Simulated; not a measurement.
**Ni5Ge3: a trial structure relaxed**

Aim: relax Ni5Ge3 from this start, structure listed in a database for this formula (C2/c, No. 15), and see where it ends.

Computed with an electronic-structure code (DFT PBE, scalar-relativistic, plane waves, PAW, unless a step's input says otherwise).

### 1 The structure to begin with

Symmetry: C2/c, No. 15, monoclinic system. Conventional cell: a = 10.717 Å, b = 6.674 Å, c = 6.307 Å, α = 90.00°, β = 120.90°, γ = 90.00°. Ni (site symmetry 1) has 5 Ge at 2.38 to 2.70 Å and 6 Ni at 2.50 to 2.65 Å as nearest neighbours. Ni (site symmetry -1) has 6 Ge at 2.45 to 2.76 Å and 6 Ni at 2.50 to 2.55 Å as nearest neighbours. Around Ni (site symmetry 1) lie 5 Ge at 2.33 to 2.56 Å and 6 Ni at 2.54 to 2.65 Å. Around Ge (site symmetry 2) lie 8 Ni at 2.35 to 2.56 Å. Around Ge (site symmetry 1) lie 7 Ni at 2.33 to 2.53 Å.

As a file:

```
Ni Ge
1.0
     5.35848   -3.33698    0.00000
     5.35848    3.33698    0.00000
    -3.23924    0.00000    5.41189
Ni Ge
10 6
Direct
  0.32829 0.81771 0.14575
  0.18229 0.67171 0.35425
  0.67171 0.18229 0.85425
  0.81771 0.32829 0.64575
  0.00000 0.50000 0.50000
  0.50000 0.00000 0.00000
  0.26072 0.08735 0.58547
  0.91265 0.73928 0.91453
  0.73928 0.91265 0.41453
  0.08735 0.26072 0.08547
  0.10305 0.89695 0.75000
  0.89695 0.10305 0.25000
  0.41525 0.28354 0.45086
  0.71646 0.58475 0.04914
  0.58475 0.71646 0.54914
  0.28354 0.41525 0.95086
```

### 2 A first look at the start

input.yaml reads:

```yaml
crystal:
  lattice:
    - [5.3584823027, -3.33698294, 0.0]
    - [5.3584823027, 3.33698294, 0.0]
    - [-3.2392424629, 0.0, 5.4118919078]
  atoms:
    - { symbol: Ni, position: [0.32828575, 0.81771346, 0.14574645], spin: 2.0 }
    - { symbol: Ni, position: [0.18228654, 0.67171425, 0.35425355], spin: 2.0 }
    - { symbol: Ni, position: [0.67171425, 0.18228654, 0.85425355], spin: 2.0 }
    - { symbol: Ni, position: [0.81771346, 0.32828575, 0.64574645], spin: 2.0 }
    - { symbol: Ni, position: [0.0, 0.5, 0.5], spin: 2.0 }
    - { symbol: Ni, position: [0.5, 0.0, 0.0], spin: 2.0 }
    - { symbol: Ni, position: [0.26072137, 0.08735445, 0.58547177], spin: 2.0 }
    - { symbol: Ni, position: [0.91264555, 0.73927863, 0.91452823], spin: 2.0 }
    - { symbol: Ni, position: [0.73927863, 0.91264555, 0.41452823], spin: 2.0 }
    - { symbol: Ni, position: [0.08735445, 0.26072137, 0.08547177], spin: 2.0 }
    - { symbol: Ge, position: [0.10305281, 0.89694719, 0.75] }
    - { symbol: Ge, position: [0.89694719, 0.10305281, 0.25] }
    - { symbol: Ge, position: [0.41524617, 0.28353932, 0.45086446] }
    - { symbol: Ge, position: [0.71646068, 0.58475383, 0.04913554] }
    - { symbol: Ge, position: [0.58475383, 0.71646068, 0.54913554] }
    - { symbol: Ge, position: [0.28353932, 0.41524617, 0.95086446] }
basis:
  ecutwfc: 420
kpoints:
  mp_grid: { grid: [4, 4, 4] }
hamiltonian:
  xc: pbe
scf:
  occupations: { method: gaussian, width: 0.1 }
  lower_state_search: "off"
output:
  forces: true
  stress: true
  eigenvalues: true
  populations: true
magnetization:
  spin_polarized: true
```

Launch:

```console
> dft run input.yaml --threads 8 --pin off --max-ram 20480MiB --backend cpu --events-out ev --progress --plain --runs-dir out
```

What it wrote, shortened:

```text
[...]
SCF converged after 21 iterations
Magnetization: -0.0000 μB (132.0000 up, 132.0000 down)
Absolute magnetization: 0.0000 μB (∫|ρ↑−ρ↓|, with the PAW one-centre terms)
Spin contamination: 0.0000 ħ² per cell (⟨S²⟩ above its minimum at these occupations)
[...]
Free energy (F): -84171.936001 eV
[...]
E sigma→0 (E₀):  -84171.920504 eV
Entropy (-TS):   -0.030995 eV (-1.937 meV/atom)
Fermi energy:    17.275735 eV
[...]
--- Forces (eV/Å), atoms counted from 1 ---
  atom   1  Ni     0.02798585     0.01201152     0.04271211
  atom   2  Ni    -0.02798585     0.01201152    -0.04271211
  atom   3  Ni    -0.02798585    -0.01201152    -0.04271211
  atom   4  Ni     0.02798585    -0.01201152     0.04271211
  atom   5  Ni    -0.00000000    -0.00000000     0.00000000
  atom   6  Ni    -0.00000000     0.00000000     0.00000000
  atom   7  Ni    -0.01685577    -0.00727712     0.00387628
  atom   8  Ni     0.01685577    -0.00727712    -0.00387628
[...]
--- Stress (GPa, compression-positive) ---
        6.704936       0.000000       0.218288
        0.000000       6.775330       0.000000
        0.218288       0.000000       6.399273
  P = ⅓ Tr σ = 6.6265 GPa (66.265 kbar)
--- Band table (eV; the first three rows and the last of 48) ---
[...]
--- Löwdin populations: 16 sites ---
  site symbol       q [e]    m [muB]
     0     Ni     17.5362    -0.0000
     1     Ni     17.5362    -0.0000
     2     Ni     17.5362    -0.0000
     3     Ni     17.5362    -0.0000
     4     Ni     17.5426    -0.0000
     5     Ni     17.5426    -0.0000
     6     Ni     17.5399     0.0000
     7     Ni     17.5399     0.0000
     8     Ni     17.5399     0.0000
     9     Ni     17.5399     0.0000
    10     Ge     14.5034    -0.0000
    11     Ge     14.5034    -0.0000
    12     Ge     14.4619    -0.0000
    13     Ge     14.4619    -0.0000
    14     Ge     14.4619    -0.0000
    15     Ge     14.4619    -0.0000
  spilling = 0.006651 (of n_electrons = 264.000000)
```

Wall time 39 s (8 threads of Arm Neoverse V1, shared host); peak memory 2.2 GiB.

By site:

| atom | Löwdin electrons |
| --- | --- |
| Ni1 | 17.54 |
| Ni2 | 17.54 |
| Ni3 | 17.54 |
| Ni4 | 17.54 |
| Ni5 | 17.54 |
| Ni6 | 17.54 |
| Ni7 | 17.54 |
| Ni8 | 17.54 |
| Ni9 | 17.54 |
| Ni10 | 17.54 |
| Ge11 | 14.50 |
| Ge12 | 14.50 |
| Ge13 | 14.46 |
| Ge14 | 14.46 |
| Ge15 | 14.46 |
| Ge16 | 14.46 |

The Löwdin counts miss 1.76 of the 264 electrons, which the atomic orbitals do not span, so they are no charges.

The probe gives pressure 6.6 GPa, largest force 0.15 eV/Å, gap on this mesh none (metal). Stress or forces are large, so a loose relaxation on a coarse mesh comes first.

### 3 A loose first relaxation

input.yaml reads:

```yaml
crystal:
  lattice:
    - [5.3584823027, -3.33698294, 0.0]
    - [5.3584823027, 3.33698294, 0.0]
    - [-3.2392424629, 0.0, 5.4118919078]
  atoms:
    - { symbol: Ni, position: [0.32828575, 0.81771346, 0.14574645] }
    - { symbol: Ni, position: [0.18228654, 0.67171425, 0.35425355] }
    - { symbol: Ni, position: [0.67171425, 0.18228654, 0.85425355] }
    - { symbol: Ni, position: [0.81771346, 0.32828575, 0.64574645] }
    - { symbol: Ni, position: [0.0, 0.5, 0.5] }
    - { symbol: Ni, position: [0.5, 0.0, 0.0] }
    - { symbol: Ni, position: [0.26072137, 0.08735445, 0.58547177] }
    - { symbol: Ni, position: [0.91264555, 0.73927863, 0.91452823] }
    - { symbol: Ni, position: [0.73927863, 0.91264555, 0.41452823] }
    - { symbol: Ni, position: [0.08735445, 0.26072137, 0.08547177] }
    - { symbol: Ge, position: [0.10305281, 0.89694719, 0.75] }
    - { symbol: Ge, position: [0.89694719, 0.10305281, 0.25] }
    - { symbol: Ge, position: [0.41524617, 0.28353932, 0.45086446] }
    - { symbol: Ge, position: [0.71646068, 0.58475383, 0.04913554] }
    - { symbol: Ge, position: [0.58475383, 0.71646068, 0.54913554] }
    - { symbol: Ge, position: [0.28353932, 0.41524617, 0.95086446] }
basis:
  ecutwfc: 420
kpoints:
  mp_grid: { grid: [4, 4, 4] }
hamiltonian:
  xc: pbe
scf:
  occupations: { method: gaussian, width: 0.1 }
  lower_state_search: "off"
output:
  forces: true
  stress: true
  eigenvalues: true
relax:
  adjacent_minimum: "off"
  f_tol: 0.04
  max_steps: 70
  cell: { stress_tol: 0.4 }
```

Launch:

```console
> dft run input.yaml --threads 8 --pin off --max-ram 20480MiB --backend cpu --events-out ev --progress --plain --runs-dir out
```

What it wrote:

```text
Warning: RAYON_NUM_THREADS=8 ignored (pool sized by the plan → 8); use --threads N
Engine: dft, aarch64-unknown-linux-gnu
Pseudopotentials: kind: paw
Pseudopotential: Ni, paw, valence charge 18, recommended cutoff 420 eV (normal), Ni.paw
Pseudopotential: Ge, paw, valence charge 14, recommended cutoff 420 eV (normal), Ge.paw
Functional definition: PBE
  parameter kappa = 0.804
  parameter beta = 0.06672455060314922
  exchange = pbe_x(kappa = kappa, mu = beta*pi^2/3)
  correlation = pbe_c(beta = beta)
Crystal: 16 atoms, lattice volume = 193.542 Å³
Basis set: ecut = 420 eV, 3791 PW (Γ), exchange–correlation on 90×90×90 points (8 copies of the dense FFT grid, shifted against one another)
Bands: 159, of which v1, the nominal top of the filled ones, is band 132 counted from 1 (131 counted from 0)
Symmetry: 4 space group operations
Space group: C2/c (ITA 15), of the structure as read, at distance tolerance 5.8e-5 Å
k-points: 24 of 64
Non-local potential: Ni, projectors of the file, l = 0: 3, l = 1: 2, l = 2: 3, l = 3: 1
Non-local potential: Ge, projectors of the file, l = 0: 2, l = 1: 2, l = 2: 3, l = 3: 1
PAW form: soft (Blöchl's): semilocal exchange-correlation on the pseudo side does not see the compensation charge
PAW one-centre angular grid: Ni, 590 points (default); XC on 64 Gauss nodes
PAW one-centre angular grid: Ge, 590 points (default); XC on 64 Gauss nodes
Initial density: superposition of atomic densities (neutral atoms: chi_scale 0, normalization atom), corrected by the library's trained network
Initial wavefunctions: pseudopotential atomic-orbital guess
Functional: x = pbe(κ = 0.804, μ = 0.2195149727645171), c = pbe(β = 0.06672455060314922)
SCF iter   1: F=—  HF=-84171.940306 eV  |F-HF|=—  |Δ(HF+E_count)|=         —  Δρ=6.70e-3  dr2=4.06e-2  ethr=1.77e-3  ⟨swp⟩=5.0  Hψ=11354  notcnv=0  defer=275
preconditioner: auto → Kerker (q_TF=auto, 2.873 Å⁻¹)  [metal: Δε(μ)=0.035 eV  Ē_g=15.123 eV  σ=0.100 eV  W_gap=0.19  n_scr=64 (ndim 8)  ℏωp=36.2 eV  f_vac=0.004  D(μ)=6.14/eV (n_scr^D=56)]
SCF iter   2: F=—  HF=-84171.936365 eV  |F-HF|=—  |Δ(HF+E_count)|=   3.94e-3  Δρ=2.77e-3  dr2=6.24e-3  ethr=1.54e-5  ⟨swp⟩=2.0  Hψ=7462  notcnv=0  defer=276
SCF iter   3: F=—  HF=-84171.936271 eV  |F-HF|=—  |Δ(HF+E_count)|=   9.43e-5  Δρ=8.40e-4  dr2=1.03e-3  ethr=2.36e-6  ⟨swp⟩=2.4  Hψ=4856  notcnv=0  defer=276
SCF iter   4: F=—  HF=-84171.936181 eV  |F-HF|=—  |Δ(HF+E_count)|=   8.95e-5  Δρ=2.33e-4  dr2=1.25e-4  ethr=3.90e-7  ⟨swp⟩=2.0  Hψ=4273  notcnv=0  defer=276
SCF iter   5: F=—  HF=-84171.936158 eV  |F-HF|=—  |Δ(HF+E_count)|=   2.36e-5  Δρ=1.18e-4  dr2=2.73e-5  ethr=4.72e-8  ⟨swp⟩=2.0  Hψ=4872  notcnv=0  defer=276
SCF iter   6: F=—  HF=-84171.936001 eV  |F-HF|=—  |Δ(HF+E_count)|=   1.57e-4  Δρ=3.55e-5  dr2=1.62e-6  ethr=1.03e-8  ⟨swp⟩=2.8  Hψ=5648  notcnv=0  defer=276
SCF iter   7: F=—  HF=-84171.936001 eV  |F-HF|=—  |Δ(HF+E_count)|=   1.40e-7  Δρ=9.53e-6  dr2=1.65e-7  ethr=6.13e-10  ⟨swp⟩=2.0  Hψ=5599  notcnv=0  defer=276
SCF iter   8: F=-84171.936001 eV  HF=-84171.936001 eV  |F-HF|=9.87e-8  |Δ(HF+E_count)|=   1.41e-8  Δρ=5.77e-6  dr2=4.21e-8  ethr=3.79e-11  ⟨swp⟩=8.8  Hψ=17802  notcnv=0
SCF 1 converged in 8 iterations: F = -84171.936001 eV  dr2 = 4.21e-8
relax step   1: F+E_penalty+E_count = -84171.93600074 eV  Δ(F+E_penalty+E_count) = +0.000e0 eV  max|allowed force component| = 1.535e-1 eV/Å  Δτ_max = 0.0000 Å  P = +6.627 GPa  Ω = 193.542 Å³  (8 SCF iters, dr2 threshold 1.00e-7 eV, accepted)
[... 14 lines left out ...]
relax step   2: F+E_penalty+E_count = -84172.05721453 eV  Δ(F+E_penalty+E_count) = -1.212e-1 eV  max|allowed force component| = 8.251e-2 eV/Å  Δτ_max = 0.0032 Å  P = +2.458 GPa  Ω = 197.892 Å³  energy of the carried Pulay correction = -1.707e-3 eV  (7 SCF iters, dr2 threshold 1.60e-6 eV, accepted)
[... 11 lines left out ...]
relax step   3: F+E_penalty+E_count = -84172.07859701 eV  Δ(F+E_penalty+E_count) = -2.138e-2 eV  max|allowed force component| = 2.478e-2 eV/Å  Δτ_max = 0.0054 Å  P = +0.153 GPa  Ω = 200.507 Å³  energy of the carried Pulay correction = -2.715e-3 eV  (6 SCF iters, dr2 threshold 1.60e-6 eV, accepted)
[... 10 lines left out ...]
relax step   4: F+E_penalty+E_count = -84172.08101381 eV  Δ(F+E_penalty+E_count) = -2.417e-3 eV  max|allowed force component| = 2.471e-2 eV/Å  Δτ_max = 0.0000 Å  P = +0.145 GPa  Ω = 200.507 Å³  stress off target by 1.76e-1 GPa  SCF on the basis re-selected at this cell (its energy is not comparable with the rows above)  (6 SCF iters)
basis re-selected at this cell: Δ(F+E_penalty+E_count) = -2.417e-3 eV, ΔP = -0.009 GPa vs the last step (what re-selecting the basis moved, of the pressure what is left beyond the Pulay correction that the steps carried, after the strain that the cell walked since its last selection, with what the two solves' SCF thresholds leave and, on support functions, any second-order correction that the steps lacked; it is no measure of the basis error at this ecutwfc). This SCF's stress stands 1.76e-1 GPa from its target on what of the cell is left free (relax.cell.stress_tol is 4.00e-1 GPa) and its largest allowed force component is 2.47e-2 eV/Å (relax.f_tol is 4.00e-2 eV/Å): within both
SCF converged after 6 iterations
Free energy (F): -84172.081014 eV
Harris-Foulkes:  -84172.081014 eV  (|F-HF|=5.12e-9)
Internal energy: -84172.047602 eV  (E = F + TS)
E sigma→0 (E₀):  -84172.064308 eV
Entropy (-TS):   -0.033411 eV (-2.088 meV/atom)
Fermi energy:    16.522950 eV
--- Per-component energies (eV) ---
  E_band       = -3409.131509
  E_kinetic    = 3521.146535
  E_local      = -49571.552268  (includes V_loc(G=0)·N_el)
  E_nonlocal   = 8907.934666
  E_hartree    = 21215.261025
  E_xc         = -1306.689914
  E_vxc        = -1489.122246  (∫ρ·V_xc dr)
  E_paw        = -28459.289900  (= ΣΔE_a)
  E_vpaw       = -7208.072003  (= ΣTr[D̂ρ^β])
  E_aug_tail   = 0.006920  (compensation charges beyond the density's cutoff)
  E_ewald      = -38478.864667
  E_smearing   = -0.033411  (= −TS)
  E_closure    = -0.000000  (closes the sum)
  Σ components = -84172.081014   (vs F -84172.081014, Δ=0.00e0)
--- Forces (eV/Å), atoms counted from 1 ---
  atom   1  Ni     0.00422980    -0.00062722     0.00589920
  atom   2  Ni    -0.00422980    -0.00062722    -0.00589920
  atom   3  Ni    -0.00422980     0.00062722    -0.00589920
  atom   4  Ni     0.00422980     0.00062722     0.00589920
  atom   5  Ni     0.00000000     0.00000000     0.00000000
  atom   6  Ni     0.00000000     0.00000000    -0.00000000
  atom   7  Ni    -0.00393968     0.00106735    -0.00195192
  atom   8  Ni     0.00393968     0.00106735     0.00195192
  atom   9  Ni     0.00393968    -0.00106735     0.00195192
  atom  10  Ni    -0.00393968    -0.00106735    -0.00195192
  atom  11  Ge     0.00000000    -0.02471326     0.00000000
  atom  12  Ge     0.00000000     0.02471326     0.00000000
  atom  13  Ge     0.00643873     0.00623772     0.01675568
  atom  14  Ge    -0.00643873     0.00623772    -0.01675568
  atom  15  Ge    -0.00643873    -0.00623772    -0.01675568
  atom  16  Ge     0.00643873    -0.00623772     0.01675568
  max |Σ_I F_I| component: 1.39e-17 eV/Å
--- Stress (GPa, compression-positive) ---
        0.150042       0.000000       0.040044
        0.000000       0.176166       0.000000
        0.040044       0.000000       0.107299
  P = ⅓ Tr σ = 0.1445 GPa (1.445 kbar)
--- Band table (eV; the first three rows and the last of 24) ---
  k-point 0: bands = ["-86.7869", "-86.7861", "-86.7861", "-86.7860", "-86.7213", "-86.7210", "-86.7172", "-86.7170", "-86.6229", "-86.6228", "-47.2863", "-47.2843", "-47.2815", "-47.2795", "-47.2366", "-47.2342", "-47.2302", "-47.2278", "-47.2071", "-47.1992", "-47.1684", "-47.1600", "-47.1331", "-47.1327", "-47.1308", "-47.1287", "-47.1267", "-47.1245", "-47.1180", "-47.1061", "-47.1048", "-47.1038", "-47.0921", "-47.0897", "-47.0836", "-47.0819", "-47.0751", "-47.0701", "-46.9049", "-46.9032", "-8.2733", "-8.2704", "-8.2702", "-8.2669", "-8.2547", "-8.2506", "-8.2478", "-8.2461", "-8.2450", "-8.2409", "-8.2364", "-8.2345", "-8.2267", "-8.2226", "-8.2221", "-8.2196", "-8.2159", "-8.2125", "-8.2078", "-8.2074", "-8.2032", "-8.2021", "-8.1917", "-8.1897", "-8.1881", "-8.1860", "-8.1784", "-8.1768", "-8.1686", "-8.1670", "3.9191", "7.2439", "7.2840", "7.2910", "7.3380", "8.0801", "10.5131", "10.5133", "10.5778", "10.7983", "10.8063", "11.0006", "11.0685", "11.9522", "12.2222", "12.2231", "12.2890", "12.9166", "12.9333", "13.1026", "13.2949", "13.3760", "13.4468", "13.4958", "13.4966", "13.6217", "13.6458", "13.6654", "13.9514", "13.9663", "13.9709", "13.9798", "14.1341", "14.1774", "14.1841", "14.2712", "14.4820", "14.5622", "14.6003", "14.9197", "14.9221", "14.9619", "14.9644", "14.9662", "15.0153", "15.0541", "15.0561", "15.1654", "15.1834", "15.2221", "15.2386", "15.3253", "15.3584", "15.3905", "15.3965", "15.4229", "15.4696", "15.4847", "15.6823", "15.9133", "16.2482", "16.2579", "16.3777", "16.4065", "16.6041", "19.0738", "19.2566", "19.3288", "19.4489", "19.6307", "19.9664", "20.0966", "20.0984", "20.6097", "21.2755", "21.4631", "21.8090", "22.1467", "23.1710", "23.1791", "24.5805", "24.6752", "24.8424", "24.8426", "24.9087", "24.9727", "25.3066", "25.4570", "25.5448"]
[... 3 lines left out ...]
--- Relaxed structure (3 steps of the walk, 3 accepted, 1 SCFs on fresh bases) ---
  F+E_penalty+E_count = -84172.08101381 eV   max|allowed force component| = 2.471e-2 eV/Å   (the final SCF, on the basis selected at the relaxed cell)
  cell:  # Å, volume = 200.5071 Å³
    - [5.429635094040819, -3.374458939609427, -0.002449578222894045]
    - [5.429635094040819, 3.374458939609427, -0.002449578222894045]
    - [-3.2847288491299658, 0.0, 5.4732154424379535]
  atoms:
    - { symbol: Ni, position: [0.3286606320592472, 0.8170574904021902, 0.14535813850122492] }
    - { symbol: Ni, position: [0.18294250959780978, 0.6713393679407529, 0.35464186149877513] }
    - { symbol: Ni, position: [0.6713393679407529, 0.18294250959780975, 0.8546418614987753] }
    - { symbol: Ni, position: [0.8170574904021902, 0.3286606320592472, 0.6453581385012248] }
    - { symbol: Ni, position: [5.551115123125783e-17, 0.5, 0.5000000000000001] }
    - { symbol: Ni, position: [0.5000000000000001, 5.72187696529225e-17, 2.710505431213761e-20] }
    - { symbol: Ni, position: [0.26078678493439117, 0.0873824969325804, 0.5855852478902329] }
    - { symbol: Ni, position: [0.9126175030674197, 0.739213215065609, 0.9144147521097671] }
    - { symbol: Ni, position: [0.7392132150656091, 0.9126175030674198, 0.414414752109767] }
    - { symbol: Ni, position: [0.08738249693258045, 0.2607867849343912, 0.08558524789023297] }
    - { symbol: Ge, position: [0.10432528850752129, 0.8956747114924788, 0.75] }
    - { symbol: Ge, position: [0.8956747114924788, 0.10432528850752132, 0.25000000000000006] }
    - { symbol: Ge, position: [0.41525898594908384, 0.28425814161313334, 0.4521232119519452] }
    - { symbol: Ge, position: [0.7157418583868665, 0.5847410140509163, 0.047876788048054876] }
    - { symbol: Ge, position: [0.5847410140509164, 0.7157418583868667, 0.547876788048055] }
    - { symbol: Ge, position: [0.2842581416131333, 0.41525898594908384, 0.952123211951945] }
```

Wall time 37 s (8 threads of Arm Neoverse V1, shared host); peak memory 1.8 GiB.

Step by step:

| step | E - E(step 1) (eV/cell) | largest force component (eV/Å) | pressure (GPa) | volume (Å³) |
| --- | --- | --- | --- | --- |
| 1 | 0.0000 | 0.1535 | 6.63 | 193.54 |
| 2 | -0.1212 | 0.0825 | 2.46 | 197.89 |
| 3 | -0.1426 | 0.0248 | 0.15 | 200.51 |
| 4 | -0.1450 | 0.0247 | 0.14 | 200.51 |

Step 1 is the start. Step 4 repeats the geometry before it on a plane-wave basis chosen anew for that cell, so its energy need not be comparable with the rows above.

Lengths and angles in the start's conventional setting:

|  | before | after | change |
| --- | --- | --- | --- |
| a (Å) | 10.717 | 10.859 | +1.3 % |
| b (Å) | 6.674 | 6.749 | +1.1 % |
| c (Å) | 6.307 | 6.383 | +1.2 % |
| β (°) | 120.90 | 121.00 | +0.1 % |
| volume (Å³/atom) | 12.10 | 12.53 | +3.6 % |
| shortest distance (Å) | 2.330 | 2.360 | +1.3 % |
| space group (0.01 Å) | C2/c | C2/c | same |

Forces and stress were held to the start's 4 operations: a distortion of lower symmetry was not tested.

(Continued in part 2 of 2.)
